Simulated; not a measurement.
# BaCuSF: the cell at several levels of theory, part 2 of 2

Plane waves. The steps go on from the part before.

### Step 3. Relaxation with r2SCAN

It starts from the cell of step 2.

input.yaml reads:

```yaml
crystal:
  lattice:
    - [4.1226972998, 0.0, 0.0]
    - [0.0, 4.1226972998, 0.0]
    - [0.0, 0.0, 9.104017366]
  atoms:
    - { symbol: Ba, position: [0.0, 0.5, 0.8207798186] }
    - { symbol: Ba, position: [0.5, 0.0, 0.1792201814] }
    - { symbol: Cu, position: [0.5, 0.5, 0.5] }
    - { symbol: Cu, position: [0.0, 0.0, 0.5] }
    - { symbol: S, position: [0.0, 0.5, 0.3560859398] }
    - { symbol: S, position: [0.5, 0.0, 0.6439140602] }
    - { symbol: F, position: [0.5, 0.5, 0.0] }
    - { symbol: F, position: [0.0, 0.0, 0.0] }
kpoints:
  mp_grid: { grid: [6, 6, 4] }
hamiltonian:
  xc: r2scan
scf:
  occupations: { method: fermi_dirac, width: 0.02 }
relax:
  f_tol: 0.005
  cell: {}
```

Command:

```console
dft run input.yaml --threads 4 --pin off --max-ram 5529MiB --backend cpu --events-out ev --progress --plain --runs-dir out
```

The program printed:

```text
Warning: RAYON_NUM_THREADS=4 ignored (pool sized by the plan → 4); use --threads N
Engine: dft, x86_64-unknown-linux-gnu
Pseudopotentials: kind: paw
Pseudopotential: Ba, paw, valence charge 10, recommended cutoff 500 eV (meta_gga), Ba.paw
Pseudopotential: Cu, paw, valence charge 19, recommended cutoff 500 eV (meta_gga), Cu.paw
Pseudopotential: S, paw, valence charge 6, recommended cutoff 500 eV (meta_gga), S.paw
Pseudopotential: F, paw, valence charge 7, recommended cutoff 500 eV (meta_gga), F.paw
Functional definition: r2SCAN
  parameter k0 = 0.174
  parameter k1 = 0.065
  parameter a1 = 4.9479
  exchange = r2scan_x(k0 = k0, k1 = k1, a1 = a1)
  correlation = r2scan_c
Crystal: 8 atoms, lattice volume = 154.738 Å³
Basis set: ecut = 500 eV, 3945 PW (Γ), exchange–correlation on 128×128×288 points (64 copies of the dense FFT grid, shifted against one another)
Bands: 51, of which v1, the nominal top of the filled ones, is band 42 counted from 1 (41 counted from 0)
Symmetry: 16 space group operations
Space group: P4/nmm (ITA 129), of the structure as read, at distance tolerance 5.4e-5 Å
k-points: 30 of 144
Non-local potential: Ba, projectors of the file, l = 0: 3, l = 1: 2, l = 2: 2, l = 3: 2
Non-local potential: Cu, projectors of the file, l = 0: 3, l = 1: 2, l = 2: 3, l = 3: 1
Non-local potential: S, projectors of the file, l = 0: 2, l = 1: 2, l = 2: 2
Non-local potential: F, projectors of the file, l = 0: 2, l = 1: 2, l = 2: 1
PAW form: soft (Blöchl's): semilocal exchange-correlation on the pseudo side does not see the compensation charge
PAW frozen core: Ba, regenerated for the run's functional (the file was generated under x = pbe(κ = 0.804, μ = 0.2195149727645171), c = pbe(β = 0.06672455060314922))
PAW frozen core: Cu, regenerated for the run's functional (the file was generated under x = pbe(κ = 0.804, μ = 0.2195149727645171), c = pbe(β = 0.06672455060314922))
PAW frozen core: S, regenerated for the run's functional (the file was generated under x = pbe(κ = 0.804, μ = 0.2195149727645171), c = pbe(β = 0.06672455060314922))
PAW frozen core: F, regenerated for the run's functional (the file was generated under x = pbe(κ = 0.804, μ = 0.2195149727645171), c = pbe(β = 0.06672455060314922))
PAW one-centre angular grid: Ba, 302 points (default); XC on 160 Gauss nodes
PAW one-centre angular grid: Cu, 590 points (default); XC on 160 Gauss nodes
PAW one-centre angular grid: S, 302 points (default); XC on 160 Gauss nodes
PAW one-centre angular grid: F, 302 points (default); XC on 160 Gauss nodes
Initial density: superposition of atomic densities (neutral atoms: chi_scale 0, normalization atom), corrected by the library's trained network
Initial wavefunctions: pseudopotential atomic-orbital guess
Functional: x = r2scan, c = r2scan; τ floored in thin density (d = 2e-4 eV/Å³)
SCF iter   1: F=—  HF=-28634.913608 eV  |F-HF|=—  |Δ(HF+E_count)|=         —  Δρ=2.23e-2  dr2=5.11e-1  dr2_τ=7.74e-2  ethr=1.77e-3  ⟨swp⟩=8.1  Hψ=6797  notcnv=0  defer=1
preconditioner: auto → Resta (q_TF=auto, 2.464 Å⁻¹)  ε∞=5.8  [insulator: Δε(μ)=2.043 eV  Ē_g=10.520 eV  σ=0.020 eV  W_gap=1.00  n_scr=38 (ndim 8)  ℏωp=23.1 eV  f_vac=0.029  D(μ)=0.00/eV (n_scr^D=0)  ε∞_Penn≈5.8]
SCF iter   2: F=—  HF=-28635.057075 eV  |F-HF|=—  |Δ(HF+E_count)|=   1.43e-1  Δρ=1.51e-2  dr2=2.26e-1  dr2_τ=4.81e-3  ethr=6.08e-4  ⟨swp⟩=3.0  Hψ=3321  notcnv=0  defer=103
SCF iter   3: F=—  HF=-28634.992084 eV  |F-HF|=—  |Δ(HF+E_count)|=   6.50e-2  Δρ=5.34e-3  dr2=3.39e-2  dr2_τ=6.86e-4  ethr=2.69e-4  ⟨swp⟩=2.5  Hψ=2865  notcnv=0  defer=73
automatic band count: iteration 3 solves 50 bands in place of 51: the levels show a gap, and the empty bands left out lie too high to hold charge; the band table lists the bands solved (type scf.n_extra_bands for more)
SCF iter   4: F=—  HF=-28634.985178 eV  |F-HF|=—  |Δ(HF+E_count)|=   6.91e-3  Δρ=9.62e-4  dr2=2.24e-3  dr2_τ=1.49e-4  ethr=4.04e-5  ⟨swp⟩=3.1  Hψ=2375  notcnv=0  defer=99
SCF iter   5: F=—  HF=-28634.985069 eV  |F-HF|=—  |Δ(HF+E_count)|=   1.09e-4  Δρ=6.33e-4  dr2=6.45e-4  dr2_τ=2.03e-5  ethr=2.67e-6  ⟨swp⟩=2.0  Hψ=2690  notcnv=0  defer=69
automatic band count: iteration 5 solves 49 bands in place of 50: the levels show a gap, and the empty bands left out lie too high to hold charge; the band table lists the bands solved (type scf.n_extra_bands for more)
SCF iter   6: F=—  HF=-28634.985061 eV  |F-HF|=—  |Δ(HF+E_count)|=   7.97e-6  Δρ=1.33e-4  dr2=3.43e-5  dr2_τ=7.86e-7  ethr=7.68e-7  ⟨swp⟩=2.0  Hψ=2305  notcnv=0  defer=69
SCF iter   7: F=—  HF=-28634.985203 eV  |F-HF|=—  |Δ(HF+E_count)|=   1.42e-4  Δρ=6.26e-5  dr2=5.59e-6  dr2_τ=1.10e-7  ethr=4.08e-8  ⟨swp⟩=2.2  Hψ=2348  notcnv=0  defer=69
SCF iter   8: F=—  HF=-28634.985203 eV  |F-HF|=—  |Δ(HF+E_count)|=   4.66e-7  Δρ=1.17e-5  dr2=5.00e-7  dr2_τ=2.04e-8  ethr=6.65e-9  ⟨swp⟩=2.1  Hψ=2157  notcnv=0  defer=69
SCF iter   9: F=-28634.985203 eV  HF=-28634.985203 eV  |F-HF|=4.89e-9  |Δ(HF+E_count)|=   7.34e-9  Δρ=6.38e-6  dr2=4.51e-8  dr2_τ=8.67e-10  ethr=1.19e-10  ⟨swp⟩=5.0  Hψ=6211  notcnv=0
SCF 1 converged in 9 iterations: F = -28634.985203 eV  dr2 = 4.51e-8
relax step   1: F+E_penalty+E_count = -28634.98520343 eV  Δ(F+E_penalty+E_count) = +0.000e0 eV  max|allowed force component| = 1.220e-1 eV/Å  Δτ_max = 0.0000 Å  P = -1.359 GPa  Ω = 154.738 Å³  (9 SCF iters, dr2 threshold 1.00e-7 eV, accepted)
Crystal: 8 atoms, lattice volume = 148.788 Å³
Basis set: ecut = 500 eV, 3857 PW (Γ), exchange–correlation on 128×128×288 points (64 copies of the dense FFT grid, shifted against one another)
Initial density: handed on by an earlier stage of this run
Initial wavefunctions: those handed on with the density
iter 1 solved again at ethr=7.13e-5 eV; its pass at ethr=3.10e-3 eV (dr2=5.99e-2 eV) is discarded
SCF iter   1: F=—  HF=-28634.911822 eV  |F-HF|=—  |Δ(HF+E_count)|=         —  Δρ=4.96e-3  dr2=6.17e-2  dr2_τ=6.20e-2  ethr=7.13e-5  ⟨swp⟩=1.8  Hψ=6676  notcnv=0
automatic band count: iteration 1 solves 48 bands in place of 51: the levels show a gap, and the empty bands left out lie too high to hold charge; the band table lists the bands solved (type scf.n_extra_bands for more)
preconditioner: auto → Resta (q_TF=auto, 2.480 Å⁻¹)  ε∞=6.7  [insulator: Δε(μ)=1.886 eV  Ē_g=9.910 eV  σ=0.020 eV  W_gap=1.00  n_scr=38 (ndim 8)  ℏωp=23.6 eV  f_vac=0.020  D(μ)=0.00/eV (n_scr^D=0)  ε∞_Penn≈6.7]
SCF iter   2: F=—  HF=-28634.982828 eV  |F-HF|=—  |Δ(HF+E_count)|=   7.10e-2  Δρ=3.42e-3  dr2=2.21e-2  dr2_τ=4.69e-4  ethr=7.13e-5  ⟨swp⟩=3.1  Hψ=2770  notcnv=0
SCF iter   3: F=—  HF=-28634.979637 eV  |F-HF|=—  |Δ(HF+E_count)|=   3.19e-3  Δρ=2.22e-3  dr2=1.06e-2  dr2_τ=1.21e-4  ethr=2.63e-5  ⟨swp⟩=3.0  Hψ=2165  notcnv=0  defer=6
SCF iter   4: F=—  HF=-28634.977020 eV  |F-HF|=—  |Δ(HF+E_count)|=   2.62e-3  Δρ=7.28e-4  dr2=2.92e-3  dr2_τ=6.36e-5  ethr=1.27e-5  ⟨swp⟩=2.2  Hψ=2113  notcnv=0  defer=56
SCF iter   5: F=—  HF=-28634.976213 eV  |F-HF|=—  |Δ(HF+E_count)|=   8.07e-4  Δρ=3.68e-4  dr2=2.35e-4  dr2_τ=9.39e-6  ethr=3.48e-6  ⟨swp⟩=2.7  Hψ=2390  notcnv=0  defer=56
SCF iter   6: F=—  HF=-28634.976362 eV  |F-HF|=—  |Δ(HF+E_count)|=   1.49e-4  Δρ=9.11e-5  dr2=1.07e-5  dr2_τ=3.82e-7  ethr=2.80e-7  ⟨swp⟩=2.0  Hψ=2413  notcnv=0  defer=56
SCF iter   7: F=—  HF=-28634.976365 eV  |F-HF|=—  |Δ(HF+E_count)|=   3.30e-6  Δρ=4.63e-5  dr2=2.38e-6  dr2_τ=3.22e-8  ethr=1.27e-8  ⟨swp⟩=2.1  Hψ=2221  notcnv=0  defer=56
SCF iter   8: F=-28634.976365 eV  HF=-28634.976365 eV  |F-HF|=3.05e-8  |Δ(HF+E_count)|=   1.68e-7  Δρ=1.19e-5  dr2=1.35e-7  dr2_τ=2.07e-9  ethr=9.52e-10  ⟨swp⟩=4.5  Hψ=5394  notcnv=0
SCF 2 converged in 8 iterations: F = -28634.976365 eV  dr2 = 1.35e-7
relax step   2: F+E_penalty+E_count = -28634.97636492 eV  Δ(F+E_penalty+E_count) = +8.839e-3 eV  max|allowed force component| = 2.551e-1 eV/Å  Δτ_max = 0.0366 Å  P = +1.240 GPa  Ω = 148.788 Å³  energy of the carried Pulay correction = +2.118e-3 eV  (8 SCF iters, dr2 threshold 8.00e-7 eV, rejected (line search))
Crystal: 8 atoms, lattice volume = 152.464 Å³
Basis set: ecut = 500 eV, 3889 PW (Γ), exchange–correlation on 128×128×288 points (64 copies of the dense FFT grid, shifted against one another)
iter 1 solved again at ethr=3.71e-5 eV; its pass at ethr=3.10e-3 eV (dr2=3.12e-2 eV) is discarded
SCF iter   1: F=—  HF=-28634.957848 eV  |F-HF|=—  |Δ(HF+E_count)|=         —  Δρ=3.39e-3  dr2=3.20e-2  dr2_τ=2.93e-2  ethr=3.71e-5  ⟨swp⟩=2.3  Hψ=6805  notcnv=0
automatic band count: iteration 1 solves 48 bands in place of 51: the levels show a gap, and the empty bands left out lie too high to hold charge; the band table lists the bands solved (type scf.n_extra_bands for more)
preconditioner: auto → Resta (q_TF=auto, 2.470 Å⁻¹)  ε∞=6.5  [insulator: Δε(μ)=1.896 eV  Ē_g=9.906 eV  σ=0.020 eV  W_gap=1.00  n_scr=38 (ndim 8)  ℏωp=23.3 eV  f_vac=0.027  D(μ)=0.00/eV (n_scr^D=0)  ε∞_Penn≈6.5]
SCF iter   2: F=—  HF=-28634.999109 eV  |F-HF|=—  |Δ(HF+E_count)|=   4.13e-2  Δρ=2.16e-3  dr2=1.03e-2  dr2_τ=2.47e-4  ethr=3.71e-5  ⟨swp⟩=3.2  Hψ=2772  notcnv=0
SCF iter   3: F=—  HF=-28634.997784 eV  |F-HF|=—  |Δ(HF+E_count)|=   1.33e-3  Δρ=1.74e-3  dr2=5.63e-3  dr2_τ=5.92e-5  ethr=1.23e-5  ⟨swp⟩=2.7  Hψ=2293  notcnv=0
SCF iter   4: F=—  HF=-28634.996378 eV  |F-HF|=—  |Δ(HF+E_count)|=   1.41e-3  Δρ=5.43e-4  dr2=1.37e-3  dr2_τ=3.36e-5  ethr=6.70e-6  ⟨swp⟩=2.1  Hψ=2033  notcnv=0  defer=11
SCF iter   5: F=—  HF=-28634.996022 eV  |F-HF|=—  |Δ(HF+E_count)|=   3.56e-4  Δρ=2.79e-4  dr2=1.31e-4  dr2_τ=5.25e-6  ethr=1.63e-6  ⟨swp⟩=2.2  Hψ=2560  notcnv=0  defer=27
SCF iter   6: F=—  HF=-28634.996021 eV  |F-HF|=—  |Δ(HF+E_count)|=   8.27e-7  Δρ=5.65e-5  dr2=4.24e-6  dr2_τ=4.28e-7  ethr=1.55e-7  ⟨swp⟩=2.0  Hψ=2495  notcnv=0  defer=27
SCF iter   7: F=—  HF=-28634.996166 eV  |F-HF|=—  |Δ(HF+E_count)|=   1.45e-4  Δρ=5.02e-5  dr2=2.77e-6  dr2_τ=4.76e-8  ethr=5.05e-9  ⟨swp⟩=2.0  Hψ=2471  notcnv=0  defer=27
SCF iter   8: F=—  HF=-28634.996166 eV  |F-HF|=—  |Δ(HF+E_count)|=   2.14e-7  Δρ=7.37e-6  dr2=5.61e-8  dr2_τ=7.49e-9  ethr=3.29e-9  ⟨swp⟩=2.0  Hψ=2040  notcnv=0  defer=27
SCF iter   9: F=—  HF=-28634.996166 eV  |F-HF|=—  |Δ(HF+E_count)|=   1.86e-8  Δρ=5.38e-6  dr2=3.15e-8  dr2_τ=3.61e-10  ethr=6.68e-11  ⟨swp⟩=2.0  Hψ=2402  notcnv=0  defer=27
SCF iter  10: F=—  HF=-28634.996166 eV  |F-HF|=—  |Δ(HF+E_count)|=  1.02e-10  Δρ=1.38e-6  dr2=1.95e-9  dr2_τ=2.30e-11  ethr=3.76e-11  ⟨swp⟩=2.0  Hψ=1850  notcnv=0  defer=27
SCF iter  11: F=—  HF=-28634.996166 eV  |F-HF|=—  |Δ(HF+E_count)|=  3.89e-10  Δρ=3.90e-7  dr2=1.72e-10  dr2_τ=2.28e-12  ethr=2.32e-12  ⟨swp⟩=2.1  Hψ=2288  notcnv=0  defer=27
SCF iter  12: F=-28634.996166 eV  HF=-28634.996166 eV  |F-HF|=7.28e-12  |Δ(HF+E_count)|=  2.18e-11  Δρ=5.53e-8  dr2=4.32e-12  dr2_τ=2.40e-13  ethr=1.00e-12  ⟨swp⟩=4.8  Hψ=5371  notcnv=0
SCF 3 converged in 12 iterations: F = -28634.996166 eV  dr2 = 4.32e-12
relax step   3: F+E_penalty+E_count = -28634.99616553 eV  Δ(F+E_penalty+E_count) = -1.096e-2 eV  max|allowed force component| = 1.048e-1 eV/Å  Δτ_max = 0.0137 Å  P = -0.268 GPa  Ω = 152.464 Å³  energy of the carried Pulay correction = +7.965e-4 eV  (12 SCF iters, accepted)
[... 12 lines left out ...]
relax step   4: F+E_penalty+E_count = -28634.99910537 eV  Δ(F+E_penalty+E_count) = -2.940e-3 eV  max|allowed force component| = 5.203e-2 eV/Å  Δτ_max = 0.0162 Å  P = -0.015 GPa  Ω = 152.051 Å³  energy of the carried Pulay correction = +9.429e-4 eV  (7 SCF iters, dr2 threshold 6.87e-7 eV, accepted)
[... 11 lines left out ...]
relax step   5: F+E_penalty+E_count = -28634.99952571 eV  Δ(F+E_penalty+E_count) = -4.203e-4 eV  max|allowed force component| = 5.096e-3 eV/Å  Δτ_max = 0.0044 Å  P = +0.005 GPa  Ω = 151.869 Å³  energy of the carried Pulay correction = +1.007e-3 eV  (6 SCF iters, dr2 threshold 1.69e-7 eV, accepted)
[... 11 lines left out ...]
relax step   6: F+E_penalty+E_count = -28634.99952214 eV  Δ(F+E_penalty+E_count) = +3.569e-6 eV  max|allowed force component| = 5.653e-4 eV/Å  Δτ_max = 0.0004 Å  P = +0.000 GPa  Ω = 151.891 Å³  energy of the carried Pulay correction = +9.997e-4 eV  (6 SCF iters, dr2 threshold 1.62e-9 eV, accepted)
Basis set: ecut = 500 eV, 3889 PW (Γ), exchange–correlation on 120×120×288 points (64 copies of the dense FFT grid, shifted against one another)
Initial wavefunctions: pseudopotential atomic-orbital guess (no wavefunctions were taken with the density)
iter 1 solved again at ethr=2.17e-6 eV; its pass at ethr=3.10e-3 eV (dr2=1.82e-3 eV) is discarded
SCF iter   1: F=—  HF=-28634.998498 eV  |F-HF|=—  |Δ(HF+E_count)|=         —  Δρ=4.63e-5  dr2=4.40e-7  dr2_τ=1.19e-6  ethr=2.17e-6  ⟨swp⟩=3.0  Hψ=10100  notcnv=0
eigensolver tolerance schedule: the retry pair's looser diagonalisation over-reported the residual by 4143.59 of it (diagonalisation noise at an unbounded share of the residual, at the tolerance the schedule requests for it); recorded, not acted on — ethr = c·dr2/N_el stays at c = 1.0e-1
preconditioner: auto → Resta (q_TF=auto, 2.472 Å⁻¹)  ε∞=6.0  [insulator: Δε(μ)=1.857 eV  Ē_g=10.422 eV  σ=0.020 eV  W_gap=1.00  n_scr=38 (ndim 8)  ℏωp=23.3 eV  f_vac=0.028  D(μ)=0.00/eV (n_scr^D=0)  ε∞_Penn≈6.0]
SCF iter   2: F=—  HF=-28634.998505 eV  |F-HF|=—  |Δ(HF+E_count)|=   7.20e-6  Δρ=3.59e-5  dr2=8.24e-7  dr2_τ=1.58e-7  ethr=5.24e-10  ⟨swp⟩=3.0  Hψ=3936  notcnv=0
SCF iter   3: F=—  HF=-28634.998505 eV  |F-HF|=—  |Δ(HF+E_count)|=   2.29e-7  Δρ=1.92e-5  dr2=2.75e-7  dr2_τ=3.07e-8  ethr=5.24e-10  ⟨swp⟩=2.0  Hψ=2790  notcnv=0
SCF iter   4: F=—  HF=-28634.998505 eV  |F-HF|=—  |Δ(HF+E_count)|=   7.68e-8  Δρ=4.77e-6  dr2=1.74e-8  dr2_τ=3.07e-9  ethr=3.27e-10  ⟨swp⟩=2.0  Hψ=2736  notcnv=0
SCF iter   5: F=—  HF=-28634.998505 eV  |F-HF|=—  |Δ(HF+E_count)|=   2.79e-9  Δρ=1.60e-6  dr2=1.61e-9  dr2_τ=1.90e-10  ethr=2.07e-11  ⟨swp⟩=2.0  Hψ=2490  notcnv=0
SCF iter   6: F=—  HF=-28634.998505 eV  |F-HF|=—  |Δ(HF+E_count)|=   2.32e-9  Δρ=6.73e-7  dr2=4.54e-10  dr2_τ=7.48e-11  ethr=1.92e-12  ⟨swp⟩=2.0  Hψ=2790  notcnv=0
SCF iter   7: F=-28634.998505 eV  HF=-28634.998505 eV  |F-HF|=1.09e-11  |Δ(HF+E_count)|=  1.46e-11  Δρ=9.90e-8  dr2=1.19e-11  dr2_τ=1.75e-12  ethr=1.00e-12  ⟨swp⟩=3.1  Hψ=6233  notcnv=0
SCF 7 converged in 7 iterations: F = -28634.998505 eV  dr2 = 1.19e-11
relax step   7: F+E_penalty+E_count = -28634.99850513 eV  Δ(F+E_penalty+E_count) = +1.017e-3 eV  max|allowed force component| = 2.045e-4 eV/Å  Δτ_max = 0.0000 Å  P = +0.002 GPa  Ω = 151.891 Å³  stress off target by 2.24e-3 GPa  SCF on the basis re-selected at this cell (its energy is not comparable with the rows above)  (7 SCF iters)
basis re-selected at this cell: Δ(F+E_penalty+E_count) = +1.017e-3 eV, ΔP = +0.002 GPa vs the last step (what re-selecting the basis moved, of the pressure what is left beyond the Pulay correction that the steps carried, after the strain that the cell walked since its last selection, with what the two solves' SCF thresholds leave and, on support functions, any second-order correction that the steps lacked; it is no measure of the basis error at this ecutwfc). The dense FFT grid was sized anew with the basis: this SCF ran on 30×30×72 points, the steps before it on 32×32×72, so part of this shift can come from that change (see relax.cell in the input reference). This SCF's stress stands 2.24e-3 GPa from its target on what of the cell is left free (relax.cell.stress_tol is 5.00e-2 GPa) and its largest allowed force component is 2.04e-4 eV/Å (relax.f_tol is 5.00e-3 eV/Å): within both
SCF converged after 7 iterations
Free energy (F): -28634.998505 eV
Harris-Foulkes:  -28634.998505 eV  (|F-HF|=1.09e-11)
Internal energy: -28634.998505 eV  (E = F + TS)
E sigma→0 (E₀):  -28634.998505 eV
Fermi energy:    10.667269 eV
--- Per-component energies (eV) ---
  E_band       = -1071.420413
  E_kinetic    = 1573.452924
  E_local      = -15362.002043  (includes V_loc(G=0)·N_el)
  E_nonlocal   = 1127.540827
  E_hartree    = 6869.691807
  E_xc         = -825.740051
  E_vxc        = -967.112253  (∫ρ·V_xc dr)
  E_paw        = -15505.078411  (= ΣΔE_a)
  E_vpaw       = -1240.058814  (= ΣTr[D̂ρ^β])
  E_aug_tail   = 0.002287  (compensation charges beyond the density's cutoff)
  E_vtau       = 57.372735  (kinetic-family band-sum trace: ∫τ·v_τ [+ j·A + Jᵃ·Aᵃ] dr)
  E_ewald      = -6512.122145
  E_core_change = -0.743701  (= ΣΔE_core)
  E_smearing   = -0.000000  (= −TS)
  E_closure    = 0.000000  (closes the sum)
  Σ components = -28634.998505   (vs F -28634.998505, Δ=0.00e0)
--- Forces (eV/Å), atoms counted from 1 ---
  atom   1  Ba     0.00000000     0.00000000     0.00020448
  atom   2  Ba    -0.00000000     0.00000000    -0.00020448
  atom   3  Cu    -0.00000000     0.00000000     0.00000000
  atom   4  Cu     0.00000000    -0.00000000    -0.00000000
  atom   5  S      0.00000000     0.00000000    -0.00000018
  atom   6  S     -0.00000000     0.00000000     0.00000018
  atom   7  F     -0.00000000     0.00000000    -0.00000000
  atom   8  F      0.00000000    -0.00000000    -0.00000000
  max |Σ_I F_I| component: 2.78e-17 eV/Å
--- Stress (GPa, compression-positive) ---
        0.002245      -0.000000      -0.000000
       -0.000000       0.002245      -0.000000
       -0.000000      -0.000000       0.001331
  P = ⅓ Tr σ = 0.0019 GPa (0.019 kbar)
--- Relaxed structure (6 steps of the walk, 5 accepted, 1 SCFs on fresh bases) ---
  F+E_penalty+E_count = -28634.99850513 eV   max|allowed force component| = 2.045e-4 eV/Å   (the final SCF, on the basis selected at the relaxed cell)
  cell:  # Å, volume = 151.8909 Å³
    - [4.092189152473943, -2.0797883677818767e-35, 2.2183633481006646e-34]
    - [-3.165900070956857e-34, 4.092189152473943, -1.8487007713616682e-35]
    - [8.164623389150022e-34, -4.082425340281642e-35, 9.070273245441072]
  atoms:
    - { symbol: Ba, position: [-1.312724587270679e-33, 0.5, 0.8209261723448747] }
    - { symbol: Ba, position: [0.5, 1.0492691789998438e-36, 0.17907382765512522] }
    - { symbol: Cu, position: [0.5, 0.5, 0.49999999999999994] }
    - { symbol: Cu, position: [8.683459492070441e-34, 2.8740851424778317e-36, 0.49999999999999994] }
    - { symbol: S, position: [9.180017244993093e-34, 0.5, 0.3567271318835481] }
    - { symbol: S, position: [0.5, 1.0492691789998438e-36, 0.6432728681164517] }
    - { symbol: F, position: [0.5, 0.5, 1.1909052112912023e-20] }
    - { symbol: F, position: [-4.2362375293537195e-34, -1.8704363625649385e-36, 1.1909052112912088e-20] }
```

It took 47 s on 4 threads of Intel Xeon Platinum 8559C (Emerald Rapids), shared host; peak memory 1 GiB.

The steps:

| step | energy change (meV/atom) | largest force (eV/Å) | pressure (GPa) | volume (Å³/atom) |
| --- | --- | --- | --- | --- |
| 1 | 0.0 | 0.1220 | -1.36 | 19.342 |
| 2* | 1.1 | 0.2551 | 1.24 | 18.598 |
| 3 | -1.4 | 0.1048 | -0.27 | 19.058 |
| 4 | -1.7 | 0.0520 | -0.02 | 19.006 |
| 5 | -1.8 | 0.0051 | 0.00 | 18.984 |
| 6 | -1.8 | 0.0006 | 0.00 | 18.986 |
| 7 | -1.7 | 0.0002 | 0.00 | 18.986 |

A star marks a trial step that the optimiser took back.

Step 7 solves the same cell on a plane-wave basis chosen anew, so the energy can jump there without a move.

The table lists every geometry solved, with passes on a fresh basis, whose energies don't compare exactly with the rows above.

|  | before | after | change |
| --- | --- | --- | --- |
| a (Å) | 4.123 | 4.092 | -0.74 % |
| c (Å) | 9.104 | 9.070 | -0.37 % |
| volume (Å³/atom) | 19.342 | 18.986 | -1.84 % |
| shortest distance (Å) | 2.442 | 2.424 | -0.76 % |
| space group | P4/nmm | P4/nmm | same |

### Step 4. All levels compared

The summary covers parts 1 to 2.

| level | a (Å) | c (Å) | volume (Å³/atom) | space group | SCF geometries |
| --- | --- | --- | --- | --- | --- |
| PBE | 4.123 | 9.104 | 19.342 | P4/nmm | 7 |
| r2SCAN | 4.092 | 9.070 | 18.986 | P4/nmm | 7 |

The first relaxation changed the volume by -0.4 % from the start. r2SCAN gives the smallest cell and PBE the largest; they differ by 1.9 % in volume, a mean of 0.6 % in length.
